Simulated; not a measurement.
# C3H10NTa: a spread of methods and bases, part 2 of 2

Gaussian basis; the settings change from run to run. The steps go on from the part before.

## Step 6: BLYP/def2-TZVPD

Options: coordinates scaled by 0.96, D4 dispersion.

File in.yaml:

```yaml
crystal:
  periodic: [false, false, false]
  atoms:
    - {symbol: C, position_ang: [-1.750132, 0.957159, 0.285637]}
    - {symbol: Ta, position_ang: [0.079728, 0.115766, -0.221559]}
    - {symbol: C, position_ang: [1.527096, 0.486210, 1.221180]}
    - {symbol: C, position_ang: [-0.091921, -1.910868, -0.642181]}
    - {symbol: N, position_ang: [0.594041, 0.872864, -1.642364]}
    - {symbol: H, position_ang: [-2.467404, 0.826130, -0.471888]}
    - {symbol: H, position_ang: [-2.121498, 0.508666, 1.165840]}
    - {symbol: H, position_ang: [-1.669519, 1.991257, 0.459082]}
    - {symbol: H, position_ang: [1.660463, 1.515384, 1.390050]}
    - {symbol: H, position_ang: [2.463158, 0.094813, 0.944527]}
    - {symbol: H, position_ang: [1.246723, 0.040525, 2.135822]}
    - {symbol: H, position_ang: [-0.800708, -2.093231, -1.397437]}
    - {symbol: H, position_ang: [-0.397419, -2.433781, 0.222138]}
    - {symbol: H, position_ang: [0.818351, -2.325140, -0.966491]}
    - {symbol: H, position_ang: [0.888113, 1.305476, -2.454130]}
basis:
  gaussian: {orbitals: def2-TZVPD}
hamiltonian: {xc: {name: BLYP}, dispersion: d4}
output: {forces: true}
```

Started as:

```bash
$ dft run in.yaml --threads 4 --pin off --events-out ev --progress --plain --max-ram 11315MiB
```

Output, shortened:

```text
Functional definition: BLYP
  name "BLYP"
  cite "Becke, Phys. Rev. A 38, 3098 (1988) doi:10.1103/PhysRevA.38.3098"
  cite "Lee, Yang & Parr, Phys. Rev. B 37, 785 (1988) doi:10.1103/PhysRevB.37.785"
[...]
1577 factors; their error is unknown
[...]
mean field -6314.80162946 eV, -232.0646795564 hartree, gradient 1.7e-5 eV, S^2 0.000000; 0 other end points of the search recorded, 0 dependent functions left out
[...]
reference -6314.80209539 eV, -232.0646966788 hartree; 24, 24 occupied and 257, 257 virtual orbitals, 1577 factors
Total energy: -6315.39550577 eV, -232.0865041083 hartree
Atom 0 at    -1.750132     0.957159     0.285637 Å, force    -0.064539     0.068798    -0.040367 eV/Å
Atom 1 at     0.079728     0.115766    -0.221559 Å, force    -1.283175    -1.889958     3.546300 eV/Å
Atom 2 at     1.527096     0.486210     1.221180 Å, force     0.087287     0.053340     0.006447 eV/Å
[...]
Atom 5 at    -2.467404     0.826130    -0.471888 Å, force    -1.272273    -0.194593    -1.294208 eV/Å
Atom 6 at    -2.121498     0.508666     1.165840 Å, force    -0.614953    -0.769802     1.491618 eV/Å
Atom 7 at    -1.669519     1.991257     0.459082 Å, force     0.093445     1.797311     0.297432 eV/Å
Atom 8 at     1.660463     1.515384     1.390050 Å, force     0.272048     1.777019     0.315838 eV/Å
Atom 9 at     2.463158     0.094813     0.944527 Å, force     1.643757    -0.652532    -0.447099 eV/Å
Atom 10 at     1.246723     0.040525     2.135822 Å, force    -0.489391    -0.760804     1.541803 eV/Å
Atom 11 at    -0.800708    -2.093231    -1.397437 Å, force    -1.211550    -0.358992    -1.315169 eV/Å
Atom 12 at    -0.397419    -2.433781     0.222138 Å, force    -0.517761    -0.870785     1.472876 eV/Å
Atom 13 at     0.818351    -2.325140    -0.966491 Å, force     1.556945    -0.757555    -0.578491 eV/Å
Atom 14 at     0.888113     1.305476    -2.454130 Å, force     0.756150     1.112452    -2.087555 eV/Å
Dipole moment:    -0.048937    -0.071929     0.135038 e Å
```

Wall time 4.6 s (4 threads of Arm Neoverse V2, shared host).

Largest force 4.218 eV/Å, dipole 0.77 D.

## Step 7: PBE0-DH/ANO-RCC-VTZP

This run has a point charge of 2.00 e beside it, high accuracy.

File in.yaml:

```yaml
crystal:
  periodic: [false, false, false]
  atoms:
    - {symbol: C, position_ang: [-1.823054, 0.997041, 0.297538]}
    - {symbol: Ta, position_ang: [0.083050, 0.120589, -0.230790]}
    - {symbol: C, position_ang: [1.590725, 0.506469, 1.272063]}
    - {symbol: C, position_ang: [-0.095752, -1.990488, -0.668939]}
    - {symbol: N, position_ang: [0.618793, 0.909234, -1.710796]}
    - {symbol: H, position_ang: [-2.570213, 0.860552, -0.491550]}
    - {symbol: H, position_ang: [-2.209894, 0.529860, 1.214417]}
    - {symbol: H, position_ang: [-1.739083, 2.074227, 0.478210]}
    - {symbol: H, position_ang: [1.729649, 1.578525, 1.447968]}
    - {symbol: H, position_ang: [2.565789, 0.098764, 0.983882]}
    - {symbol: H, position_ang: [1.298670, 0.042214, 2.224814]}
    - {symbol: H, position_ang: [-0.834070, -2.180449, -1.455664]}
    - {symbol: H, position_ang: [-0.413978, -2.535188, 0.231394]}
    - {symbol: H, position_ang: [0.852449, -2.422021, -1.006761]}
    - {symbol: H, position_ang: [0.925118, 1.359870, -2.556386]}
basis:
  gaussian: {orbitals: ANO-RCC-VTZP, point_charges: [{charge: 2.00, position_ang: [5.544, -0.753, -0.775]}]}
hamiltonian: {xc: {name: PBE0-DH}}
accuracy: high
```

Launched as before.

Output, shortened:

```text
Functional definition: PBE0-DH
  name "PBE0-DH"
  cite "Brémond & Adamo, J. Chem. Phys. 135, 024106 (2011) doi:10.1063/1.3604569"
  cite "Perdew, Burke & Ernzerhof, Phys. Rev. Lett. 77, 3865 (1996) doi:10.1103/PhysRevLett.77.3865"
[...]
6973 factors; integrals over basis functions are off by at most 5.9e-9 eV
[...]
mean field -429421.09199232 eV, -15780.9340586475 hartree, gradient 5.9e-8 eV, S^2 0.000000; 0 other end points of the search recorded, 0 dependent functions left out
27 core orbitals not correlated: weight in the atoms' cores, before any rotation towards them, 1.000 or more for the frozen orbitals, at most 0.000 for the correlated occupied ones
reference -429421.09199705 eV, -15780.9340588212 hartree; 27, 27 occupied and 310, 310 virtual orbitals, 6973 factors
second order -69.96323730 eV of doubles, -0.00000000 eV of singles
Total energy: -429429.83740171 eV, -15781.2554465147 hartree
Relativity: scalar
```

Wall time 4.4 min (4 threads of Arm Neoverse V2, shared host); peak memory 6.9 GiB.

## Step 8: wB97X-V/def2-SVP

Options: atoms shaken by 0.03 Å, high accuracy.

File in.yaml:

```yaml
crystal:
  periodic: [false, false, false]
  atoms:
    - {symbol: C, position_ang: [-1.822120, 0.996034, 0.278228]}
    - {symbol: Ta, position_ang: [0.061089, 0.126420, -0.235123]}
    - {symbol: C, position_ang: [1.606042, 0.534399, 1.257565]}
    - {symbol: C, position_ang: [-0.116345, -2.029643, -0.633578]}
    - {symbol: N, position_ang: [0.569379, 0.871379, -1.728001]}
    - {symbol: H, position_ang: [-2.572921, 0.873540, -0.473472]}
    - {symbol: H, position_ang: [-2.255442, 0.516649, 1.192662]}
    - {symbol: H, position_ang: [-1.827305, 2.071464, 0.498132]}
    - {symbol: H, position_ang: [1.740826, 1.596361, 1.512471]}
    - {symbol: H, position_ang: [2.554849, 0.098065, 0.979750]}
    - {symbol: H, position_ang: [1.283166, 0.084909, 2.288626]}
    - {symbol: H, position_ang: [-0.887505, -2.178692, -1.456014]}
    - {symbol: H, position_ang: [-0.407233, -2.532180, 0.222453]}
    - {symbol: H, position_ang: [0.818531, -2.414443, -1.022808]}
    - {symbol: H, position_ang: [0.920874, 1.337621, -2.550008]}
basis:
  gaussian: {orbitals: def2-SVP}
hamiltonian: {xc: {name: wB97X-V}}
accuracy: high
```

Same command.

Output, shortened:

```text
Functional definition: wB97X-V
  name "wB97X-V"
  cite "Mardirossian & Head-Gordon, Phys. Chem. Chem. Phys. 16, 9904 (2014) doi:10.1039/C3CP54374A"
  cite "Becke, J. Chem. Phys. 107, 8554 (1997) doi:10.1063/1.475007"
  cite "Vydrov & Van Voorhis, J. Chem. Phys. 133, 244103 (2010) doi:10.1063/1.3521275"
[...]
      + integral(e_c_pw_opposite_spin*poly(b97_u_opposite, cos0, cos1)) + vv10(b, c)
3388 factors; integrals over basis functions are off by at most 1.2e-8 eV
565 factors; integrals over basis functions are off by at most 2.4e-9 eV
[...]
mean field -6310.06835317 eV, -231.8907348609 hartree, gradient 7.1e-8 eV, S^2 0.000000; 0 other end points of the search recorded, 0 dependent functions left out
reference -6310.06835285 eV, -231.8907348492 hartree; 24, 24 occupied and 114, 114 virtual orbitals, 3388 factors
Total energy: -6310.06835285 eV, -231.8907348492 hartree
```

Wall time 48 s (4 threads of Arm Neoverse V2, shared host); peak memory 1.1 GiB.

## Step 9: wPBEh/def2-TZVPP

Set apart from the defaults: multiplicity 3, atoms shaken by 0.03 Å, a point charge of 2.00 e beside it, high accuracy.

File in.yaml:

```yaml
crystal:
  periodic: [false, false, false]
  atoms:
    - {symbol: C, position_ang: [-1.847966, 0.984906, 0.249303]}
    - {symbol: Ta, position_ang: [0.114507, 0.101845, -0.222203]}
    - {symbol: C, position_ang: [1.546268, 0.530033, 1.255388]}
    - {symbol: C, position_ang: [-0.093224, -1.965024, -0.694497]}
    - {symbol: N, position_ang: [0.597791, 0.904234, -1.671708]}
    - {symbol: H, position_ang: [-2.525022, 0.807136, -0.437398]}
    - {symbol: H, position_ang: [-2.197072, 0.592909, 1.135261]}
    - {symbol: H, position_ang: [-1.738211, 2.093073, 0.454224]}
    - {symbol: H, position_ang: [1.741139, 1.561025, 1.422015]}
    - {symbol: H, position_ang: [2.547652, 0.123402, 0.950354]}
    - {symbol: H, position_ang: [1.330113, -0.035144, 2.230354]}
    - {symbol: H, position_ang: [-0.844272, -2.219514, -1.421240]}
    - {symbol: H, position_ang: [-0.399311, -2.511624, 0.277101]}
    - {symbol: H, position_ang: [0.843360, -2.487539, -1.018769]}
    - {symbol: H, position_ang: [0.944757, 1.405344, -2.573108]}
basis:
  gaussian: {orbitals: def2-TZVPP, point_charges: [{charge: 2.00, position_ang: [5.419, -0.332, -0.697]}]}
magnetization: {spin_polarized: true, initial_magnetization: 2}
hamiltonian: {xc: {name: wPBEh}}
accuracy: high
output: {forces: true}
```

The command is unchanged.

Output, shortened:

```text
Functional definition: wPBEh
  name "wPBEh"
  cite "Heyd, Scuseria & Ernzerhof, J. Chem. Phys. 118, 8207 (2003) doi:10.1063/1.1564060"
  cite "Krukau, Vydrov, Izmaylov & Scuseria, J. Chem. Phys. 125, 224106 (2006) doi:10.1063/1.2404663"
  cite "Heyd & Scuseria, J. Chem. Phys. 120, 7274 (2004) doi:10.1063/1.1668634"
  cite "Ernzerhof & Perdew, J. Chem. Phys. 109, 3313 (1998) doi:10.1063/1.476928"
  cite "Perdew, Burke & Ernzerhof, Phys. Rev. Lett. 77, 3865 (1996) doi:10.1103/PhysRevLett.77.3865"
  parent pbe
[...]
5756 factors; integrals over basis functions are off by at most 8.5e-7 eV
135 factors; integrals over basis functions are off by at most 3.2e-8 eV
[...]
mean field -6308.98710254 eV, -231.8509996332 hartree, gradient 5.4e-8 eV, S^2 2.017932; 10 other end points of the search recorded, 0 dependent functions left out
[...]
Atom 5 at    -2.525022     0.807136    -0.437398 Å, force    -3.221085    -0.942549    -4.029545 eV/Å
Atom 6 at    -2.197072     0.592909     1.135261 Å, force    -0.583253    -1.306139     2.296300 eV/Å
Atom 7 at    -1.738211     2.093073     0.454224 Å, force     0.490217    -1.010305    -0.591926 eV/Å
Atom 8 at     1.741139     1.561025     1.422015 Å, force    -0.425105     1.223570     0.115425 eV/Å
Atom 9 at     2.547652     0.123402     0.950354 Å, force     1.442614     0.180888    -1.632198 eV/Å
Atom 10 at     1.330113    -0.035144     2.230354 Å, force     0.147785     0.817553    -1.254632 eV/Å
Atom 11 at    -0.844272    -2.219514    -1.421240 Å, force    -0.463615    -0.057164    -0.478813 eV/Å
Atom 12 at    -0.399311    -2.511624     0.277101 Å, force     0.333570     0.783868    -1.105176 eV/Å
Atom 13 at     0.843360    -2.487539    -1.018769 Å, force    -0.574796     0.557464     0.175841 eV/Å
Atom 14 at     0.944757     1.405344    -2.573108 Å, force    -1.096029    -1.258033     2.262599 eV/Å
Dipole moment:    -2.584779     0.438130    -0.100955 e Å
```

Wall time 2.9 min (4 threads of Arm Neoverse V2, shared host); peak memory 3.9 GiB.

Largest force 6.442 eV/Å, dipole 12.60 D, ⟨S²⟩ 2.018.

## Step 10: All runs side by side

| level | charge | multiplicity | geometry | functions | energy (eV) | time |
| --- | --- | --- | --- | --- | --- | --- |
| wB97X-V/ANO-RCC-VTZP | 0 | 1 | scaled | 364 | -429449.656 | 31 s |
| wB97X/def2-SVP | 0 | 1 | relaxed | 138 | -6313.575 | 6 s |
| rPW86-PBE/def2-SVPD | 0 | 1 | relaxed | 195 | -6323.160 | 12 s |
| wB97M-V/def2-TZVPD | -1 | 2 | relaxed | 281 | -6312.741 | 7.2 min |
| BLYP/def2-TZVPD | 0 | 1 | scaled | 281 | -6315.396 | 4.6 s |
| PBE0-DH/ANO-RCC-VTZP | 0 | 1 | relaxed, point charge | 364 | -429429.837 | 4.4 min |
| wB97X-V/def2-SVP | 0 | 1 | shaken | 138 | -6310.068 | 48 s |
| wPBEh/def2-TZVPP | 0 | 3 | shaken, point charge | 320 | -6308.987 | 2.9 min |

## Step 11: What came out

The summary covers parts 1 to 2.

| quantity | value |
| --- | --- |
| runs | 8 |
| quickest | BLYP/def2-TZVPD, 4.6 s |
| slowest | wB97M-V/def2-TZVPD, 7.2 min |
| spread of total energies, same state and geometry | 9.6 eV |
| dipole, same state and geometry | 0.78 to 0.83 D |

What this shows: Run time spans a factor of 94, from BLYP/def2-TZVPD to wB97M-V/def2-TZVPD. The jobs differ in tasks and options as well as level. Some of these runs are scalar-relativistic and others not, which shifts the totals of all-electron atoms past neon by several eV an atom and more; core potentials, where a basis has them, take the core out of the total altogether. At the PBE0-D4/def2-TZVP geometry and in the same state, the sound runs without point charges leave forces up to 1.32 eV/Å (rPW86-PBE/def2-SVPD), against 4.2 eV/Å where the atoms were moved.
